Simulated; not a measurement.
# Sr: a test of stability by relaxation and further scans, part 3 of 4

Aim: for Sr, relax the cell, disturb the structure and relax it again and break the symmetry and see whether a relaxation comes back.

DFT LDA, scalar-relativistic, plane waves, PAW. Earlier steps stand in the parts before.

### Step 11. The reference: the undisturbed cell on the scan's mesh

input.yaml

```yaml
crystal:
  lattice:
    - [-4.1024545175, 0.0, 0.0]
    - [-1.0e-10, 7.10565966, 0.0]
    - [2.0512272588, -3.55282983, -6.7154259278]
  atoms:
    - { symbol: Sr, position: [0.875, 0.2083333333, 0.75] }
    - { symbol: Sr, position: [0.375, 0.7083333333, 0.75] }
    - { symbol: Sr, position: [0.125, 0.7916666667, 0.25] }
    - { symbol: Sr, position: [0.625, 0.2916666667, 0.25] }
basis:
  ecutwfc: 420
kpoints:
  mp_grid: { grid: [10, 10, 10] }
hamiltonian:
  xc: lda
scf:
  occupations: { method: gaussian, width: 0.15 }
output:
  forces: true
  stress: true
  eigenvalues: true
  write_density: true
  write_potential: true
  elf: true
  volumetric_format: npy
```

Started as:

```console
$ dft run input.yaml --threads 1 --pin off --max-ram 2560MiB --backend cpu --events-out ev --progress --plain --runs-dir out
```

The log of the run:

```text
Warning: RAYON_NUM_THREADS=1 ignored (pool sized by the plan → 1); use --threads N
Engine: dft, aarch64-unknown-linux-gnu
Pseudopotentials: kind: paw
Pseudopotential: Sr, paw, valence charge 10, recommended cutoff 420 eV (normal), Sr.paw
Functional definition: SPW92
  exchange = slater_x
  correlation = pw_c
Crystal: 4 atoms, lattice volume = 195.759 Å³
Basis set: ecut = 420 eV, 3843 PW (Γ)
Bands: 24, of which v1, the nominal top of the filled ones, is band 20 counted from 1 (19 counted from 0)
Symmetry: 16 space group operations
Space group: P63/mmc (ITA 194), of the structure as read, at distance tolerance 5.8e-5 Å
k-points: 171 of 1000
Non-local potential: Sr, projectors of the file, l = 0: 3, l = 1: 2, l = 2: 2
PAW form: soft (Blöchl's): semilocal exchange-correlation on the pseudo side does not see the compensation charge
PAW frozen core: Sr, regenerated for the run's functional, and the local potential with it (the file was generated under x = pbe(κ = 0.804, μ = 0.2195149727645171), c = pbe(β = 0.06672455060314922))
PAW one-centre angular grid: Sr, 110 points (default); XC on 64 Gauss nodes
Initial density: superposition of atomic densities (neutral atoms: chi_scale 0, normalization atom), corrected by the library's trained network
Initial wavefunctions: pseudopotential atomic-orbital guess
Functional: x = slater, c = lda
SCF iter   1: F=—  HF=-13777.270910 eV  |F-HF|=—  |Δ(HF+E_count)|=         —  Δρ=3.80e-3  dr2=1.57e-2  ethr=1.77e-3  ⟨swp⟩=9.9  Hψ=48731  notcnv=0
automatic band count: the SCF goes on with 28 bands, as 24 were too few: the levels above may hold too much charge
preconditioner: auto → Kerker (q_TF=auto, 2.094 Å⁻¹)  [metal: Δε(μ)=0.007 eV  Ē_g=2.379 eV  σ=0.150 eV  W_gap=0.03  n_scr=38 (ndim 8)  ℏωp=7.5 eV  f_vac=0.000  D(μ)=4.84/eV (n_scr^D=38)]
SCF iter   2: F=—  HF=-13777.269696 eV  |F-HF|=—  |Δ(HF+E_count)|=   1.21e-3  Δρ=2.00e-3  dr2=6.40e-3  ethr=3.92e-5  ⟨swp⟩=2.1  Hψ=8100  notcnv=0  defer=1
SCF iter   3: F=—  HF=-13777.269220 eV  |F-HF|=—  |Δ(HF+E_count)|=   4.76e-4  Δρ=3.22e-4  dr2=4.10e-4  ethr=1.60e-5  ⟨swp⟩=1.2  Hψ=4991  notcnv=0  defer=1
SCF iter   4: F=—  HF=-13777.269155 eV  |F-HF|=—  |Δ(HF+E_count)|=   6.47e-5  Δρ=9.95e-5  dr2=1.32e-5  ethr=1.03e-6  ⟨swp⟩=2.4  Hψ=6760  notcnv=0  defer=1
SCF iter   5: F=—  HF=-13777.269213 eV  |F-HF|=—  |Δ(HF+E_count)|=   5.80e-5  Δρ=4.33e-5  dr2=2.24e-6  ethr=3.31e-8  ⟨swp⟩=2.1  Hψ=6625  notcnv=0  defer=1
SCF iter   6: F=-13777.269213 eV  HF=-13777.269213 eV  |F-HF|=1.69e-8  |Δ(HF+E_count)|=   1.33e-7  Δρ=4.33e-6  dr2=2.56e-8  ethr=2.50e-10  ⟨swp⟩=13.4  Hψ=43365  notcnv=0
SCF 1 converged in 6 iterations: F = -13777.269213 eV  dr2 = 2.56e-8
SCF converged after 6 iterations
Free energy (F): -13777.269213 eV
Harris-Foulkes:  -13777.269213 eV  (|F-HF|=1.69e-8)
Internal energy: -13777.214210 eV  (E = F + TS)
E sigma→0 (E₀):  -13777.241712 eV
Entropy (-TS):   -0.055003 eV (-13.751 meV/atom)
Fermi energy:    5.705047 eV
--- Per-component energies (eV) ---
  E_band       = -511.737830
  E_kinetic    = 970.008726
  E_local      = -2971.953880  (includes V_loc(G=0)·N_el)
  E_nonlocal   = 828.538073
  E_hartree    = 736.228933
  E_xc         = -678.461460
  E_vxc        = -636.954045  (∫ρ·V_xc dr)
  E_paw        = -10388.786329  (= ΣΔE_a)
  E_vpaw       = -173.833004  (= ΣTr[D̂ρ^β])
  E_aug_tail   = -0.000006  (compensation charges beyond the density's cutoff)
  E_ewald      = -2273.964808
  E_core_change = 1.176542  (= ΣΔE_core)
  E_smearing   = -0.055003  (= −TS)
  E_closure    = 0.000000  (closes the sum)
  Σ components = -13777.269213   (vs F -13777.269213, Δ=0.00e0)
--- Forces (eV/Å), atoms counted from 1 ---
  atom   1  Sr     0.00000000    -0.00031898     0.00000000
  atom   2  Sr     0.00000000    -0.00031898     0.00000000
  atom   3  Sr    -0.00000000     0.00031898    -0.00000000
  atom   4  Sr    -0.00000000     0.00031898    -0.00000000
  max |Σ_I F_I| component: 1.73e-18 eV/Å
--- Stress (GPa, compression-positive) ---
       -0.085686      -0.000000      -0.000000
       -0.000000      -0.053068      -0.000000
       -0.000000      -0.000000       0.031470
  P = ⅓ Tr σ = -0.0358 GPa (-0.358 kbar)
--- Band table (eV; the first three rows and the last of 171) ---
  k-point 0: bands = ["-30.6006", "-30.5762", "-30.5718", "-30.5718", "-12.7805", "-12.7710", "-12.7710", "-12.5583", "-12.5583", "-12.5561", "-12.5561", "-12.5210", "-12.5208", "-12.4809", "-12.4807", "-12.4789", "1.8570", "4.4502", "4.7831", "4.7831", "5.9782", "6.0904", "6.0904", "7.0562", "7.0562", "8.0339", "8.0482", "8.0482"]
  k-point 1: bands = ["-30.6000", "-30.5768", "-30.5730", "-30.5706", "-12.7765", "-12.7734", "-12.7595", "-12.5753", "-12.5665", "-12.5475", "-12.5456", "-12.5201", "-12.5199", "-12.4866", "-12.4819", "-12.4817", "1.9027", "4.3414", "4.6838", "4.8992", "6.0053", "6.0430", "6.1109", "6.9608", "7.2301", "7.9758", "8.0302", "8.0303"]
  k-point 2: bands = ["-30.5982", "-30.5785", "-30.5742", "-30.5695", "-12.7756", "-12.7528", "-12.7440", "-12.5967", "-12.5759", "-12.5431", "-12.5361", "-12.5172", "-12.5170", "-12.5089", "-12.4848", "-12.4846", "2.0378", "4.0617", "4.6113", "5.0154", "5.8899", "6.0632", "6.2072", "6.9639", "7.4263", "7.8116", "7.9955", "7.9956"]
  k-point 170: bands = ["-30.5750", "-30.5742", "-30.5695", "-30.5686", "-12.7757", "-12.7695", "-12.7442", "-12.7277", "-12.6193", "-12.5967", "-12.5832", "-12.5758", "-12.5440", "-12.5432", "-12.5360", "-12.5284", "4.5676", "4.6113", "5.0154", "5.1126", "5.7770", "5.8898", "5.9911", "6.0632", "6.9638", "7.0255", "7.4263", "7.5934"]
```

Wall time 51 s (1 thread of Arm Neoverse V2, shared host); peak memory 0.8 GiB.

Density in a lattice plane of the grid's cell (edges 4.10 and 7.11 Å, at 0.250 of the third edge), which holds Sr.

Ten even steps from ' ' (0.05 e/Å³) to '@' (2.74 e/Å³):
```
    ..                      
::==++--..                ..
##@@@@%%++..              --
@@##++@@##::            ..==
%%@@%%@@**::              --
==**##++::                ..
....::..                    
                            
                            
                            
                            
            ..::==++--..    
            --##@@@@@@++..  
          ..==@@##++@@##::  
          ..--%%@@@@@@**..  
            ..==**##++::    
              ........      
                            
                            
                            
```
Columns run along the first of these edges and rows up along the second, over one cell in 14 and 20 even steps from the bottom left corner. Atoms in the plane (fractional): Sr at (0.12, 0.79), Sr at (0.63, 0.29).

ELF in the same plane.

Ten even steps from '0' (0.02) to '9' (0.86):
```
34541012443101
89997301332015
97699710221149
92059820121159
95389720221159
99999411331027
57763102443102
01110123444210
11111222222222
33433110000012
24431013454101
13320158999730
02210499779972
01210598106982
02210599548982
12310279999841
24431025776311
34442100111012
22222221111122
00000123333311
```
Columns run along the first of these edges and rows up along the second, over one cell in 14 and 20 even steps from the bottom left corner. Atoms in the plane (fractional): Sr at (0.12, 0.79), Sr at (0.63, 0.29).

Both are smooth fields of the valence electrons: close to the nuclei they are not physical.

Outside the cores ELF peaks at 0.61 between the atoms, 2.9 Å from Sr.

The cell is repeated 2 times, 4 atoms in all. The reference gives a free energy of -13777.2692 eV, pressure -0.04 GPa, largest force 0.000 eV/Å and gap on the mesh none (metal).

### Step 12. The disturbance

All atoms moved at random, sigma 0.02 Å a component, cell strained at random, sigma 0.03. Displacements in the unstrained cell, with the mean shift removed:

| atom | ux (Å) | uy (Å) | uz (Å) |
| --- | --- | --- | --- |
| Sr1 | -0.005 | 0.010 | 0.048 |
| Sr2 | -0.029 | 0.002 | -0.014 |
| Sr3 | 0.034 | -0.005 | -0.018 |
| Sr4 | 0.001 | -0.007 | -0.016 |

Strain (xx, yy, zz, yz, xz, xy; engineering shear): (0.0463, -0.0160, 0.0044, 0.0372, 0.0437, -0.0153).

### Step 13. Single point of the disturbed structure

input.yaml

```yaml
crystal:
  lattice:
    - [-4.2925708693, 0.0314530622, -0.0897125546]
    - [-0.0544783019, 6.9919911233, 0.1320967353]
    - [2.0266715218, -3.6365642445, -6.7662490929]
  atoms:
    - { symbol: Sr, position: [0.8727857557, 0.2061839334, 0.7428945218] }
    - { symbol: Sr, position: [0.3832176467, 0.7096754751, 0.7520968301] }
    - { symbol: Sr, position: [0.118112292, 0.7922486544, 0.2526230805] }
    - { symbol: Sr, position: [0.6258843056, 0.2918919372, 0.2523855675] }
basis:
  ecutwfc: 420
kpoints:
  mp_grid: { grid: [10, 10, 10] }
hamiltonian:
  xc: lda
scf:
  occupations: { method: gaussian, width: 0.15 }
output:
  forces: true
  stress: true
  eigenvalues: true
  write_density: true
  write_potential: true
  elf: true
  volumetric_format: npy
```

Started as:

```console
$ dft run input.yaml --threads 1 --pin off --max-ram 2560MiB --backend cpu --events-out ev --progress --plain --runs-dir out
```

The log of the run:

```text
Warning: RAYON_NUM_THREADS=1 ignored (pool sized by the plan → 1); use --threads N
Engine: dft, aarch64-unknown-linux-gnu
Pseudopotentials: kind: paw
Pseudopotential: Sr, paw, valence charge 10, recommended cutoff 420 eV (normal), Sr.paw
Functional definition: SPW92
  exchange = slater_x
  correlation = pw_c
Crystal: 4 atoms, lattice volume = 202.268 Å³
Basis set: ecut = 420 eV, 3957 PW (Γ)
Bands: 24, of which v1, the nominal top of the filled ones, is band 20 counted from 1 (19 counted from 0)
Symmetry: 1 space group operations
Space group: P1 (ITA 1), of the structure as read, at distance tolerance 5.9e-5 Å
k-points: 504 of 1000 (time reversal used)
Non-local potential: Sr, projectors of the file, l = 0: 3, l = 1: 2, l = 2: 2
PAW form: soft (Blöchl's): semilocal exchange-correlation on the pseudo side does not see the compensation charge
PAW frozen core: Sr, regenerated for the run's functional, and the local potential with it (the file was generated under x = pbe(κ = 0.804, μ = 0.2195149727645171), c = pbe(β = 0.06672455060314922))
PAW one-centre angular grid: Sr, 110 points (default); XC on 64 Gauss nodes
Initial density: superposition of atomic densities (neutral atoms: chi_scale 0, normalization atom), corrected by the library's trained network
Initial wavefunctions: pseudopotential atomic-orbital guess
Functional: x = slater, c = lda
SCF iter   1: F=—  HF=-13777.214234 eV  |F-HF|=—  |Δ(HF+E_count)|=         —  Δρ=3.67e-3  dr2=1.44e-2  ethr=1.77e-3  ⟨swp⟩=10.4  Hψ=146266  notcnv=0
automatic band count: the SCF goes on with 28 bands, as 24 were too few: the levels above may hold too much charge
preconditioner: auto → Kerker (q_TF=auto, 2.082 Å⁻¹)  [metal: Δε(μ)=0.002 eV  Ē_g=2.346 eV  σ=0.150 eV  W_gap=0.01  n_scr=38 (ndim 8)  ℏωp=7.4 eV  f_vac=0.000  D(μ)=4.99/eV (n_scr^D=38)]
SCF iter   2: F=—  HF=-13777.213273 eV  |F-HF|=—  |Δ(HF+E_count)|=   9.61e-4  Δρ=1.92e-3  dr2=5.79e-3  ethr=3.61e-5  ⟨swp⟩=2.0  Hψ=23440  notcnv=0  defer=3
SCF iter   3: F=—  HF=-13777.212989 eV  |F-HF|=—  |Δ(HF+E_count)|=   2.85e-4  Δρ=3.07e-4  dr2=3.79e-4  ethr=1.45e-5  ⟨swp⟩=1.3  Hψ=15792  notcnv=0  defer=3
SCF iter   4: F=—  HF=-13777.212944 eV  |F-HF|=—  |Δ(HF+E_count)|=   4.49e-5  Δρ=9.51e-5  dr2=1.43e-5  ethr=9.48e-7  ⟨swp⟩=2.4  Hψ=21183  notcnv=0  defer=3
```

Wall time 2 min (1 thread of Arm Neoverse V2, shared host).

Time ran out before the run ended; nothing from it is used below.

### Step 14. The undisturbed cell

input.yaml

```yaml
crystal:
  lattice:
    - [4.1024545175, 0.0, 0.0]
    - [-2.0512272588, 3.55282983, 0.0]
    - [0.0, 0.0, 13.4308518556]
  atoms:
    - { symbol: Sr, position: [0.3333333333, 0.6666666667, 0.125] }
    - { symbol: Sr, position: [0.3333333333, 0.6666666667, 0.625] }
    - { symbol: Sr, position: [0.6666666667, 0.3333333333, 0.375] }
    - { symbol: Sr, position: [0.6666666667, 0.3333333333, 0.875] }
basis:
  ecutwfc: 420
kpoints:
  mp_grid: { grid: [12, 12, 4] }
hamiltonian:
  xc: lda
scf:
  occupations: { method: gaussian, width: 0.15 }
output:
  forces: true
  stress: true
  eigenvalues: true
```

Started as:

```console
$ dft run input.yaml --threads 1 --pin off --max-ram 2560MiB --backend cpu --events-out ev --progress --plain --runs-dir out
```

The log of the run:

```text
Warning: RAYON_NUM_THREADS=1 ignored (pool sized by the plan → 1); use --threads N
Engine: dft, aarch64-unknown-linux-gnu
Pseudopotentials: kind: paw
Pseudopotential: Sr, paw, valence charge 10, recommended cutoff 420 eV (normal), Sr.paw
Functional definition: SPW92
  exchange = slater_x
  correlation = pw_c
Crystal: 4 atoms, lattice volume = 195.759 Å³
Basis set: ecut = 420 eV, 3825 PW (Γ)
Bands: 24, of which v1, the nominal top of the filled ones, is band 20 counted from 1 (19 counted from 0)
Symmetry: 48 space group operations
Space group: P63/mmc (ITA 194), of the structure as read, at distance tolerance 5.8e-5 Å
k-points: 57 of 576
Non-local potential: Sr, projectors of the file, l = 0: 3, l = 1: 2, l = 2: 2
PAW form: soft (Blöchl's): semilocal exchange-correlation on the pseudo side does not see the compensation charge
PAW frozen core: Sr, regenerated for the run's functional, and the local potential with it (the file was generated under x = pbe(κ = 0.804, μ = 0.2195149727645171), c = pbe(β = 0.06672455060314922))
PAW one-centre angular grid: Sr, 110 points (default); XC on 64 Gauss nodes
Initial density: superposition of atomic densities (neutral atoms: chi_scale 0, normalization atom), corrected by the library's trained network
Initial wavefunctions: pseudopotential atomic-orbital guess
Functional: x = slater, c = lda
SCF iter   1: F=—  HF=-13777.269786 eV  |F-HF|=—  |Δ(HF+E_count)|=         —  Δρ=3.81e-3  dr2=1.57e-2  ethr=1.77e-3  ⟨swp⟩=9.2  Hψ=15807  notcnv=0
automatic band count: the SCF goes on with 28 bands, as 24 were too few: the levels above may hold too much charge
preconditioner: auto → Kerker (q_TF=auto, 2.094 Å⁻¹)  [metal: Δε(μ)=0.004 eV  Ē_g=2.377 eV  σ=0.150 eV  W_gap=0.02  n_scr=38 (ndim 8)  ℏωp=7.5 eV  f_vac=0.000  D(μ)=4.87/eV (n_scr^D=38)]
SCF iter   2: F=—  HF=-13777.268464 eV  |F-HF|=—  |Δ(HF+E_count)|=   1.32e-3  Δρ=1.98e-3  dr2=6.24e-3  ethr=3.93e-5  ⟨swp⟩=2.2  Hψ=2749  notcnv=0
SCF iter   3: F=—  HF=-13777.268001 eV  |F-HF|=—  |Δ(HF+E_count)|=   4.63e-4  Δρ=3.30e-4  dr2=4.26e-4  ethr=1.56e-5  ⟨swp⟩=1.2  Hψ=1632  notcnv=0
SCF iter   4: F=—  HF=-13777.267938 eV  |F-HF|=—  |Δ(HF+E_count)|=   6.31e-5  Δρ=1.00e-4  dr2=1.32e-5  ethr=1.07e-6  ⟨swp⟩=2.4  Hψ=2112  notcnv=0
SCF iter   5: F=—  HF=-13777.268019 eV  |F-HF|=—  |Δ(HF+E_count)|=   8.06e-5  Δρ=4.35e-5  dr2=2.15e-6  ethr=3.31e-8  ⟨swp⟩=2.2  Hψ=2357  notcnv=0
SCF iter   6: F=-13777.268019 eV  HF=-13777.268019 eV  |F-HF|=1.39e-8  |Δ(HF+E_count)|=   8.03e-8  Δρ=4.40e-6  dr2=2.69e-8  ethr=2.50e-10  ⟨swp⟩=7.5  Hψ=9230  notcnv=0
SCF 1 converged in 6 iterations: F = -13777.268019 eV  dr2 = 2.69e-8
SCF converged after 6 iterations
Free energy (F): -13777.268019 eV
Harris-Foulkes:  -13777.268019 eV  (|F-HF|=1.39e-8)
Internal energy: -13777.212560 eV  (E = F + TS)
E sigma→0 (E₀):  -13777.240289 eV
Entropy (-TS):   -0.055458 eV (-13.865 meV/atom)
Fermi energy:    5.703046 eV
--- Per-component energies (eV) ---
  E_band       = -511.729386
  E_kinetic    = 970.020604
  E_local      = -2971.969406  (includes V_loc(G=0)·N_el)
  E_nonlocal   = 828.536973
  E_hartree    = 736.237372
  E_xc         = -678.463489
  E_vxc        = -636.956516  (∫ρ·V_xc dr)
  E_paw        = -10388.786341  (= ΣΔE_a)
  E_vpaw       = -173.833507  (= ΣTr[D̂ρ^β])
  E_aug_tail   = -0.000006  (compensation charges beyond the density's cutoff)
  E_ewald      = -2273.964808
  E_core_change = 1.176542  (= ΣΔE_core)
  E_smearing   = -0.055458  (= −TS)
  E_closure    = -0.000000  (closes the sum)
  Σ components = -13777.268019   (vs F -13777.268019, Δ=0.00e0)
--- Forces (eV/Å), atoms counted from 1 ---
  atom   1  Sr     0.00000000    -0.00000000     0.00000000
  atom   2  Sr     0.00000000    -0.00000000     0.00000000
  atom   3  Sr    -0.00000000     0.00000000     0.00000000
  atom   4  Sr    -0.00000000     0.00000000     0.00000000
  max |Σ_I F_I| component: 1.85e-17 eV/Å
--- Stress (GPa, compression-positive) ---
       -0.057572      -0.000000       0.000000
       -0.000000      -0.057572       0.000000
        0.000000       0.000000       0.018054
  P = ⅓ Tr σ = -0.0324 GPa (-0.324 kbar)
--- Band table (eV; the first three rows and the last of 57) ---
  k-point 0: bands = ["-30.6003", "-30.5882", "-30.5882", "-30.5759", "-12.7807", "-12.6332", "-12.6332", "-12.5205", "-12.5205", "-12.5005", "-12.5005", "-12.5005", "-12.5005", "-12.4804", "-12.4804", "-12.4791", "1.8570", "2.9002", "2.9002", "4.4505", "5.9780", "6.9802", "6.9802", "8.0338", "8.0417", "8.0417", "8.0417", "8.0417"]
  k-point 1: bands = ["-30.5994", "-30.5928", "-30.5835", "-30.5769", "-12.7697", "-12.6904", "-12.5751", "-12.5190", "-12.5190", "-12.5082", "-12.5082", "-12.4928", "-12.4928", "-12.4911", "-12.4819", "-12.4819", "1.9282", "2.4695", "3.3911", "4.2844", "6.0765", "6.6230", "7.3547", "7.9438", "7.9821", "7.9821", "8.0222", "8.0222"]
  k-point 2: bands = ["-30.5968", "-30.5968", "-30.5795", "-30.5795", "-12.7381", "-12.7381", "-12.5250", "-12.5250", "-12.5147", "-12.5147", "-12.5147", "-12.5147", "-12.4863", "-12.4863", "-12.4863", "-12.4863", "2.1372", "2.1372", "3.8836", "3.8836", "6.3127", "6.3127", "7.6976", "7.6976", "7.9825", "7.9825", "7.9825", "7.9825"]
  k-point 56: bands = ["-30.5695", "-30.5695", "-30.5695", "-30.5695", "-12.6989", "-12.6989", "-12.6989", "-12.6989", "-12.6931", "-12.6931", "-12.6300", "-12.6300", "-12.5581", "-12.5581", "-12.5581", "-12.5581", "5.6303", "5.6303", "5.6303", "5.6303", "5.7145", "5.7145", "5.9201", "5.9201", "6.7150", "6.7150", "6.7150", "6.7150"]
```

It took 12 s on 1 thread of Arm Neoverse V2, shared host; peak memory 0.48 GiB.

The cell is repeated 2 times, 4 atoms in all. Reference values: F = -13777.2680 eV; pressure -0.03 GPa; largest force 0.000 eV/Å; gap on the mesh none (metal).

### Step 15. Variant: mp_grid.shift [0.5, 0.5, 0.5], occupations.method tetrahedron_uncorrected, n_extra_bands 8, width left out

Edit input.yaml of step 14 so:

```diff
@@ -13,3 +13,3 @@
 kpoints:
-  mp_grid: { grid: [12, 12, 4] }
+  mp_grid: { grid: [12, 12, 4], shift: [0.5, 0.5, 0.5] }
 hamiltonian:
@@ -17,6 +17,7 @@
 scf:
-  occupations: { method: gaussian, width: 0.15 }
+  occupations: { method: tetrahedron_uncorrected }
+  n_extra_bands: 8
 output:
   forces: true
+  eigenvalues: true
   stress: true
-  eigenvalues: true
```

Started as:

```console
$ dft run input.yaml --threads 1 --pin off --max-ram 2560MiB --backend cpu --events-out ev --progress --plain --runs-dir out
```

The log of the run, shortened:

```text
Warning: crystal.symmetry: narrowed to the stabiliser of the k-point mesh — unitary ops 48 → 16; excluded 32 operations that carry a point of the 12×12×4 mesh (shift [0.5, 0.5, 0.5]) off the mesh (the run samples exactly the mesh kpoints.mp_grid names, as under crystal.symmetry.detect: [...]
Warning: RAYON_NUM_THREADS=1 ignored (pool sized by the plan → 1); use --threads N
scf.n_extra_bands = 8 over 20 filled bands (N_el = 40.0): the run solves 28 bands
[...]
Pseudopotentials: kind: paw
Pseudopotential: Sr, paw, valence charge 10, recommended cutoff 420 eV (normal), Sr.paw
Functional definition: SPW92
[...]
Free energy (F): -13777.239661 eV
[...]
E sigma→0 (E₀):  -13777.239661 eV
Entropy (-TS):   -0.000038 eV (-0.010 meV/atom)
Fermi energy:    5.717841 eV
[...]
--- Forces (eV/Å), atoms counted from 1 ---
  atom   1  Sr    -0.00024919     0.00014387    -0.00000000
  atom   2  Sr    -0.00024919     0.00014387    -0.00000000
  atom   3  Sr     0.00024919    -0.00014387     0.00000000
  atom   4  Sr     0.00024919    -0.00014387     0.00000000
[...]
--- Stress (GPa, compression-positive) ---
       -0.049216       0.042875       0.000000
        0.042875       0.000292       0.000000
        0.000000       0.000000       0.001270
  P = ⅓ Tr σ = -0.0159 GPa (-0.159 kbar)
--- Band table (eV; the first three rows and the last of 84) ---
[...]
```

Wall time 14 s (1 thread of Arm Neoverse V2, shared host); peak memory 0.56 GiB.

| run | ending | energy change | pressure (GPa) | gap (eV) | force (eV/Å) | cycles | time |
| --- | --- | --- | --- | --- | --- | --- | --- |
| step 14 | converged | 0 | 0.0 | 0.00 | 0.00 | 6 | 12 s |
| variant | converged | +0.2 meV/atom (σ→0) | 0.0 | 0.00 | 0.00 | 6 | 14 s |

Changing the k-point mesh, smearing and band count leaves the energy as it was (+0.2 meV/atom).

### Step 16. The disturbance

All atoms moved at random, sigma 0.25 Å a component. Displacements in the unstrained cell, with the mean shift removed:

| atom | ux (Å) | uy (Å) | uz (Å) |
| --- | --- | --- | --- |
| Sr1 | 0.185 | -0.096 | 0.243 |
| Sr2 | 0.124 | -0.094 | -0.145 |
| Sr3 | -0.229 | 0.065 | -0.304 |
| Sr4 | -0.081 | 0.124 | 0.207 |

(Continued in part 4 of 4.)
